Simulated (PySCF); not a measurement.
# 4-hydroxy-1-fluorobenzene: geometry, NMR shifts, spin-spin couplings, electronic excitations and core binding energies

What NMR shifts, spin-spin couplings, electronic excitations and core binding energies should 4-hydroxy-1-fluorobenzene (`Oc1ccc(F)cc1`) show?

The runs use PySCF 2.14.0, with density-fitted response routines of our own; the level of theory stands in each step. All values are computed, except where a source is named. Atoms are numbered from 0 throughout.

### Step 1. The molecule as given

13 atoms, charge 0, multiplicity 1; geometry from: GFN2-xTB.

Bonds of the start (Å): O0–C1 1.36, C1–C2 1.39, C2–C3 1.38, C3–C4 1.38, C4–F5 1.35, C4–C6 1.38, C6–C7 1.38, C7–C1 1.39, O0–H8 0.96, C2–H9 1.08, C3–H10 1.08, C6–H11 1.08, C7–H12 1.08.

### Step 2. Geometry optimisation at PBE0-D3(BJ)/def2-SVP

What the job is given:

```
{"job": {"xc": "PBE0", "basis": "def2-SVP", "d3": "d3bj", "grid": 1, "kind": "geom"}, "charge": 0, "multiplicity": 1}
O     -2.164917    -0.894892    -0.892224
C     -0.996278    -0.410171    -0.397687
C      0.079894    -0.095832    -1.220263
C      1.253444     0.395543    -0.677759
C      1.335198     0.566608     0.690509
F      2.480444     1.045860     1.225552
C      0.276812     0.260663     1.528034
C     -0.891686    -0.228472     0.979522
H     -2.110073    -0.976196    -1.852106
H     -0.001234    -0.236205    -2.289523
H      2.095333     0.643718    -1.303988
H      0.375701     0.407158     2.591746
H     -1.737027    -0.477295     1.600458
```

**Question.** This job is followed by: GIAO PBE0/pcSseg-1 NMR shielding, non-relativistic, gas phase; B3LYP/pcJ-1 indirect spin-spin coupling, non-relativistic, gas phase; TDDFT wB97X-D/def2-SVPD, vertical, gas phase, core orbitals frozen in the response; GIAO WP04/pcSseg-2 NMR shielding, non-relativistic, gas phase; delta-SCF UKS SCAN, pcX-2 on the ionised atom, pcseg-1 elsewhere, spin-free X2C. Predict these results of the whole session: point group; rotational constants (main isotopes); ¹³C shifts against TMS (PBE0/pcSseg-1, means over atoms taken as alike); ¹H shifts against TMS (PBE0/pcSseg-1, means over atoms taken as alike); ¹⁷O shifts against H2O (PBE0/pcSseg-1); ¹⁹F shifts against CFCl3 (PBE0/pcSseg-1); largest coupling of the table (B3LYP/pcJ-1); lowest singlet (wB97X-D/def2-SVPD); brightest single state of those computed; lowest triplet; vertical ionisation energy (ΔSCF); C1s binding energies, SCAN/pcX-2; O1s binding energies, SCAN/pcX-2; F1s binding energies, SCAN/pcX-2; range of the shift of O0.

**Answer**, as computed:

| quantity | value |
| --- | --- |
| point group | Cs |
| rotational constants (main isotopes) | 5.65, 1.46, 1.16 GHz |
| ¹³C shifts against TMS (PBE0/pcSseg-1, means over atoms taken as alike) | 163.4, 157.6, 121.7, 118.8 ppm |
| ¹H shifts against TMS (PBE0/pcSseg-1, means over atoms taken as alike) | 7.02, 6.70, 3.68 ppm |
| ¹⁷O shifts against H2O (PBE0/pcSseg-1) | 118.5 ppm |
| ¹⁹F shifts against CFCl3 (PBE0/pcSseg-1) | -125.9 ppm |
| measured, and computed on the same scale | F5 δ -124.6, -125.9 ppm |
| largest coupling of the table (B3LYP/pcJ-1) | ¹J(C,F) C4–F5, -306.3 Hz |
| lowest singlet (wB97X-D/def2-SVPD) | 5.00 eV (248 nm), f = 0.053 |
| brightest single state of those computed | state 4, 7.01 eV, f = 0.608 |
| lowest triplet | 4.01 eV |
| vertical ionisation energy (ΔSCF) | 8.57 eV |
| C1s binding energies, SCAN/pcX-2 | C4 292.43, C1 292.17, C3 290.61, C2 290.57 eV |
| O1s binding energies, SCAN/pcX-2 | O0 539.56 eV |
| F1s binding energies, SCAN/pcX-2 | F5 692.84 eV |
| range of the shift of O0 | 108.1 to 118.5 ppm |

The optimisation took 5 steps and gained 0.031 eV; among the close pairs (by a distance rule), C4–F5 changed most, from 1.352 to 1.335 Å. The one measured ¹⁹F shift is missed by -1.3 ppm (computed less measured, unscaled). Vibration, temperature and solvent are missing from the calculation, and it holds one conformer, so part of the miss against the measured shifts is not the functional's. Of the pairs tabulated at B3LYP/pcJ-1, C4–F5 couples most strongly (-306.3 Hz; Fermi contact -306.9 Hz). The 4 measured couplings differ from the computed sizes by 19.2 Hz on average; vibrational averaging and surroundings are not included. The lowest singlet, at 5.00 eV, is HOMO→LUMO 0.87, HOMO−1→LUMO+1 0.12 and is bright; of the 10 states computed, the strongest absorption comes from state 4 at 7.01 eV. The lowest triplet lies 0.99 eV below the lowest singlet (triplets in Tamm-Dancoff, singlets in full TDDFT). ΔSCF puts the ionisation energy at 8.57 eV, 0.24 eV above −ε(HOMO). C4 (aromatic carbon bearing fluorine) binds its C1s electron 1.86 eV more tightly than C2 (aromatic CH). In ppm, O0 moves most: its shift spreads over 10.5 ppm, from 108.1 (WP04/pcSseg-2) to 118.5 (PBE0/pcSseg-1).

**Sources of the measured values.**

From G. Saielli, R. Bini, A. Bagno, Computational 19F NMR. 2. Organic compounds, RSC Adv. 2014, ESI (exp. from Berger-Braun-Kalinowski 1994 and Everett 1995): ¹⁹F shift of F5 against CFCl3 (phase not stated) -124.6 ppm.

Timing: 6 timed runs behind this (inputs of 13 atoms) took 13 to 53 s of wall time each (median 44 s), on one thread (processor not recorded). For example: PBE0/pcSseg-1 NMR shielding, 13 s; PBE0-D3(BJ)/def2-SVP geometry optimisation, 36 s; B3LYP/pcJ-1 indirect spin-spin coupling, 40 s; TDDFT wB97X-D/def2-SVPD, 52 s; WP04/pcSseg-2 NMR shielding, 53 s. The times give a sense of scale, and aren't a controlled comparison.
